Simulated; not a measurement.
**BP: response to strain**

Aim: deform BP (equal xx and yy strain of +2 %) and compute stress, forces and field gradients with LAPW, PAW and all-electron datasets made for the crystal.

Computed with an electronic-structure code (DFT LDA, scalar-relativistic, unless a step's input says otherwise).

### 1 The system as given

Symmetry: F-43m, No. 216, cubic system. The conventional cell has a = 4.538 Å, b = 4.538 Å, c = 4.538 Å, α = 90.00°, β = 90.00°, γ = 90.00°. B (site symmetry -43m) has 4 P at 1.97 Å as nearest neighbours. P (site symmetry -43m) has 4 B at 1.97 Å as nearest neighbours.

Coordinates:

```xyz
2
Lattice="0.0000 2.2690 2.2690 2.2690 0.0000 2.2690 2.2690 2.2690 0.0000" Properties=species:S:1:pos:R:3 pbc="T T T"
B     0.0000    0.0000    0.0000
P     3.4035    3.4035    3.4035
```

Atoms are numbered in the order of the input: B1, P2.

### 2 After the deformation

Space group F-43m before, I-4m2 after.

### 3 LAPW, all electrons

The input, input.yaml:

```yaml
crystal:
  lattice:
    - [0.0, 2.31438, 2.269]
    - [2.31438, 0.0, 2.269]
    - [2.31438, 2.31438, 0.0]
  atoms:
    - { symbol: B, position: [0.0, 0.0, 0.0] }
    - { symbol: P, position: [0.75, 0.75, 0.75] }
kpoints:
  mp_grid: { grid: [12, 12, 12] }
  band_path:
    path:
      - [0.0, 0.0, 0.0]
      - [0.0, 0.5, 0.5]
      - [0.25, 0.75, 0.5]
      - [0.0, 0.5, 0.0]
      - [0.0, 0.0, 0.0]
      - [0.5, 0.5, 0.0]
      - [0.38005, 0.61995, 0.0]
      - [-0.38005, 0.38005, 0.0]
      - [0.0, 0.0, 0.0]
    npoints: 5
scf:
  occupations: { method: fermi_dirac, width: 0.08 }
hamiltonian:
  xc: lda
  pseudopotentials: { kind: all_electron, lapw: { basis_error: 0.0005 } }
output:
  forces: true
  stress: true
  eigenvalues: true
```

Run with:

```
dft run input.yaml --threads 1 --pin off --max-ram 3072MiB --backend cpu --events-out ev --progress --plain --runs-dir out
```

The log of the run, cut to the lines that bear on the results:

```text
LAPW: plane waves up to 8.901 Å⁻¹, error target 5.0e-4 eV per atom; small_component_spin mean_spin; B in spheres of 0.924 Å, 5 of its electrons in bands, Dirac shells []; P in spheres of 1.068 Å, 13 of its electrons in bands, Dirac shells []
[...]
Pseudopotentials: kind: all_electron
Pseudopotential: B, LAPW, valence charge 5, Koelling and Harmon's equation, gaussian nucleus
Pseudopotential: P, LAPW, valence charge 13, Koelling and Harmon's equation, gaussian nucleus
Functional definition: SPW92
[...]
Crystal: 2 atoms, lattice volume = 24.307 Å³
Basis set: ecut = 301.83094013946 eV, 283 PW (Γ), exchange–correlation at level 2
Bands: 13, of which v1, the nominal top of the filled ones, is band 9 counted from 1 (8 counted from 0)
Symmetry: 8 space group operations
Space group: I-4m2 (ITA 119), of the structure as read, at distance tolerance 2.9e-5 Å
k-points: 163 of 1728 (time reversal used)
[...]
SCF iter   1: F=—  HF=-9950.967846 eV  |F-HF|=—  |Δ(HF+E_count)|=         —  Δρ=8.21e-2  dr2=1.87e0  ethr=1.04e-2  ⟨swp⟩=2.0  Hψ=15805  notcnv=0
[...]
the basis was enlarged: its passes take 2.0 MiB over the memory plan, 1 of 1 planned eigensolver slots
[...]
SCF iter   6: F=-9950.258405 eV  HF=-9950.258405 eV  |F-HF|=6.57e-10  |Δ(HF+E_count)|=   1.02e-8  Δρ=9.10e-6  dr2=9.61e-9  ethr=1.47e-8  ⟨swp⟩=2.4  Hψ=5340  notcnv=0
[...]
NSCF: frozen V_eff on 41 k-points
SCF converged after 6 iterations
Free energy (F): -9950.258405 eV
[...]
E sigma→0 (E₀):  -9950.258400 eV
Entropy (-TS):   -0.000010 eV (-0.005 meV/atom)
Fermi energy:    10.008098 eV
[...]
--- Forces (eV/Å), atoms counted from 1 ---
  atom   1  B     -0.00000000    -0.00000000     0.00000000
  atom   2  P      0.00000000     0.00000000     0.00000000
[...]
--- Stress (GPa, compression-positive) ---
      -12.606027       0.000000       0.000000
        0.000000     -12.606027       0.000000
        0.000000       0.000000      -7.629580
  P = ⅓ Tr σ = -10.9472 GPa (-109.472 kbar)
--- Band table (eV; the first three rows and the last of 163) ---
  k-point 0: bands = ["-161.5306", "-157.9179", "-109.2643", "-109.2627", "-109.2627", "-5.6191", "9.3697", "9.3697", "9.5544", "12.6786", "12.7899", "12.7899", "16.1829"]
[...]
```

It took 12 s on 1 thread of Intel Xeon 6975P-C (Granite Rapids), shared host; peak memory 0.39 GiB.

This run gives: pressure -10.95 GPa; gap 0.94 eV, indirect from Γ to Γ–M.

### 4 PAW with frozen cores

The input, input.yaml:

```yaml
crystal:
  lattice:
    - [0.0, 2.31438, 2.269]
    - [2.31438, 0.0, 2.269]
    - [2.31438, 2.31438, 0.0]
  atoms:
    - { symbol: B, position: [0.0, 0.0, 0.0] }
    - { symbol: P, position: [0.75, 0.75, 0.75] }
kpoints:
  mp_grid: { grid: [12, 12, 12] }
scf:
  occupations: { method: fermi_dirac, width: 0.08 }
hamiltonian:
  xc: lda
  pseudopotentials: { kind: paw }
output:
  forces: true
  stress: true
  eigenvalues: true
  efg: { contact_densities: true }
```

Run with:

```
dft run input.yaml --threads 1 --pin off --max-ram 3072MiB --backend cpu --events-out ev --progress --plain --runs-dir out
```

The log of the run, cut to the lines that bear on the results:

```text
[...]
Pseudopotentials: kind: paw
Pseudopotential: B, paw, valence charge 3, recommended cutoff 420 eV (normal)
Pseudopotential: P, paw, valence charge 5, recommended cutoff 420 eV (normal)
Functional definition: SPW92
[...]
Crystal: 2 atoms, lattice volume = 24.307 Å³
Basis set: ecut = 420 eV, 499 PW (Γ)
Bands: 8, of which v1, the nominal top of the filled ones, is band 4 counted from 1 (3 counted from 0)
Symmetry: 8 space group operations
Space group: I-4m2 (ITA 119), of the structure as read, at distance tolerance 2.9e-5 Å
k-points: 163 of 1728 (time reversal used)
[...]
SCF iter   1: F=—  HF=-876.573885 eV  |F-HF|=—  |Δ(HF+E_count)|=         —  Δρ=5.25e-3  dr2=5.76e-3  ethr=1.77e-3  ⟨swp⟩=6.1  Hψ=12002  notcnv=0
[...]
SCF iter   6: F=-876.572619 eV  HF=-876.572619 eV  |F-HF|=1.41e-9  |Δ(HF+E_count)|=   3.36e-8  Δρ=2.76e-6  dr2=2.01e-9  ethr=1.25e-9  ⟨swp⟩=6.3  Hψ=7077  notcnv=0
[...]
Entropy (-TS):   -0.000010 eV (-0.005 meV/atom)
Fermi energy:    9.102398 eV
[...]
--- Forces (eV/Å), atoms counted from 1 ---
  atom   1  B     -0.00000000     0.00000000    -0.00000000
  atom   2  P      0.00000000    -0.00000000    -0.00000000
[...]
--- Stress (GPa, compression-positive) ---
      -12.589458      -0.000000      -0.000000
       -0.000000     -12.589458       0.000000
       -0.000000       0.000000      -7.615434
  P = ⅓ Tr σ = -10.9314 GPa (-109.314 kbar)
--- PAW observables at the nuclei: V_zz in 10²¹ V/m², potentials from the cell's mean, atoms counted from 1 ---
  atom   1  B  V_zz =    -0.016411   η = 0.0000   by run symmetry: allowed
            electrostatic potential = -325.329487 V   contact ρ = 475.368676 e/Å³
  atom   2  P  V_zz =    -0.098810   η = 0.0000   by run symmetry: allowed
            electrostatic potential = -1495.183643 V   contact ρ = 15876.204495 e/Å³
--- Band table (eV; the first three rows and the last of 163) ---
  k-point 0: bands = ["-6.5246", "8.4643", "8.4643", "8.6493", "11.7724", "11.8836", "11.8836", "15.2759"]
[...]
```

It took 2.1 s on 1 thread of Intel Xeon 6975P-C (Granite Rapids), shared host; peak memory 0.42 GiB.

This run gives: pressure -10.93 GPa; gap on the k mesh 0.94 eV; Vzz B1 -0.02 (η = 0.00), P2 -0.10 (η = 0.00) (10²¹ V/m²).

### 5 All-electron PAW on datasets made for the crystal

Edit input.yaml of step 4 so:

```diff
@@ -14,3 +14,3 @@
   xc: lda
-  pseudopotentials: { kind: paw }
+  pseudopotentials: { kind: all_electron, datasets: crystal }
 output:
```

Run with:

```
dft run input.yaml --threads 1 --pin off --max-ram 3072MiB --backend cpu --events-out ev --progress --plain --runs-dir out
```

The log of the run, cut to the lines that bear on the results:

```text
[...]
Pseudopotentials: kind: all_electron
Pseudopotential: B, paw, valence charge 3, recommended cutoff 280 eV (normal), Koelling and Harmon's equation, gaussian nucleus
Pseudopotential: P, paw, valence charge 5, recommended cutoff 280 eV (normal), Koelling and Harmon's equation, gaussian nucleus
Functional definition: SPW92
[...]
Crystal: 2 atoms, lattice volume = 24.307 Å³
Basis set: ecut = 280 eV, 259 PW (Γ)
Bands: 8, of which v1, the nominal top of the filled ones, is band 4 counted from 1 (3 counted from 0)
Symmetry: 8 space group operations
Space group: I-4m2 (ITA 119), of the structure as read, at distance tolerance 2.9e-5 Å
k-points: 163 of 1728 (time reversal used)
[...]
SCF iter   1: F=—  HF=-9950.747498 eV  |F-HF|=—  |Δ(HF+E_count)|=         —  Δρ=8.78e-2  dr2=1.99e0  ethr=2.22e-2  ⟨swp⟩=2.1  Hψ=7724  notcnv=0
[...]
  The terms above E_closure are by the made datasets' own strengths, without shells solved beside the bands.
--- Forces (eV/Å), atoms counted from 1 ---
  atom   1  B     -0.00000000     0.00000000     0.00000000
  atom   2  P      0.00000000     0.00000000    -0.00000000
[...]
--- Stress (GPa, compression-positive) ---
      -12.609611       0.000000      -0.000000
        0.000000     -12.609611       0.000000
        0.000000       0.000000      -7.632817
  P = ⅓ Tr σ = -10.9507 GPa (-109.507 kbar)
--- PAW observables at the nuclei: V_zz in 10²¹ V/m², potentials from the cell's mean, atoms counted from 1 ---
  atom   1  B  V_zz =    -0.013987   η = 0.0000   by run symmetry: allowed
            electrostatic potential = -323.378768 V   contact ρ = 475.400244 e/Å³
  atom   2  P  V_zz =    -0.097477   η = 0.0000   by run symmetry: allowed
            electrostatic potential = -1491.923283 V   contact ρ = 15888.901495 e/Å³
--- Band table (eV; the first three rows and the last of 163) ---
  k-point 0: bands = ["-5.6190", "9.3696", "9.3696", "9.5543", "12.6785", "12.7899"]
[...]
```

Run time: 5.2 s. Hardware: 1 thread of Intel Xeon 6975P-C (Granite Rapids), shared host; peak memory 0.44 GiB.

Read from it: pressure -10.95 GPa; gap on the k mesh 0.94 eV; Vzz B1 -0.01 (η = 0.00), P2 -0.10 (η = 0.00) (10²¹ V/m²).

### 6 Side by side

Stress (GPa, compression positive):

```
          method      xx      yy     zz    yz    xz    xy
            LAPW  -12.61  -12.61  -7.63  0.00  0.00  0.00
             PAW  -12.59  -12.59  -7.62  0.00  0.00  0.00
crystal datasets  -12.61  -12.61  -7.63  0.00  0.00  0.00
```

| method | pressure (GPa) | gap on the k mesh (eV) | Vzz B1 (10²¹ V/m²) | Vzz P2 (10²¹ V/m²) | SCF cycles, all passes |
| --- | --- | --- | --- | --- | --- |
| LAPW | -10.95 | 0.94 | – | – | 6 |
| PAW | -10.93 | 0.94 | -0.02 | -0.10 | 6 |
| crystal datasets | -10.95 | 0.94 | -0.01 | -0.10 | 7 |

### 7 Results

| quantity | value |
| --- | --- |
| pressure | LAPW -10.95, PAW -10.93, crystal datasets -10.95 GPa |
| largest shear or deviatoric stress (LAPW) | 3.32 GPa |

In words: The largest part of the stress beyond the pressure is 3.32 GPa in size, in the zz component; the atoms are carried along and not relaxed. No run of the undeformed cell stands beside it, so the pressure holds what the given cell had before the change. PAW: stress within 0.02 GPa of LAPW. Crystal datasets: stress within 0.01 GPa of LAPW.
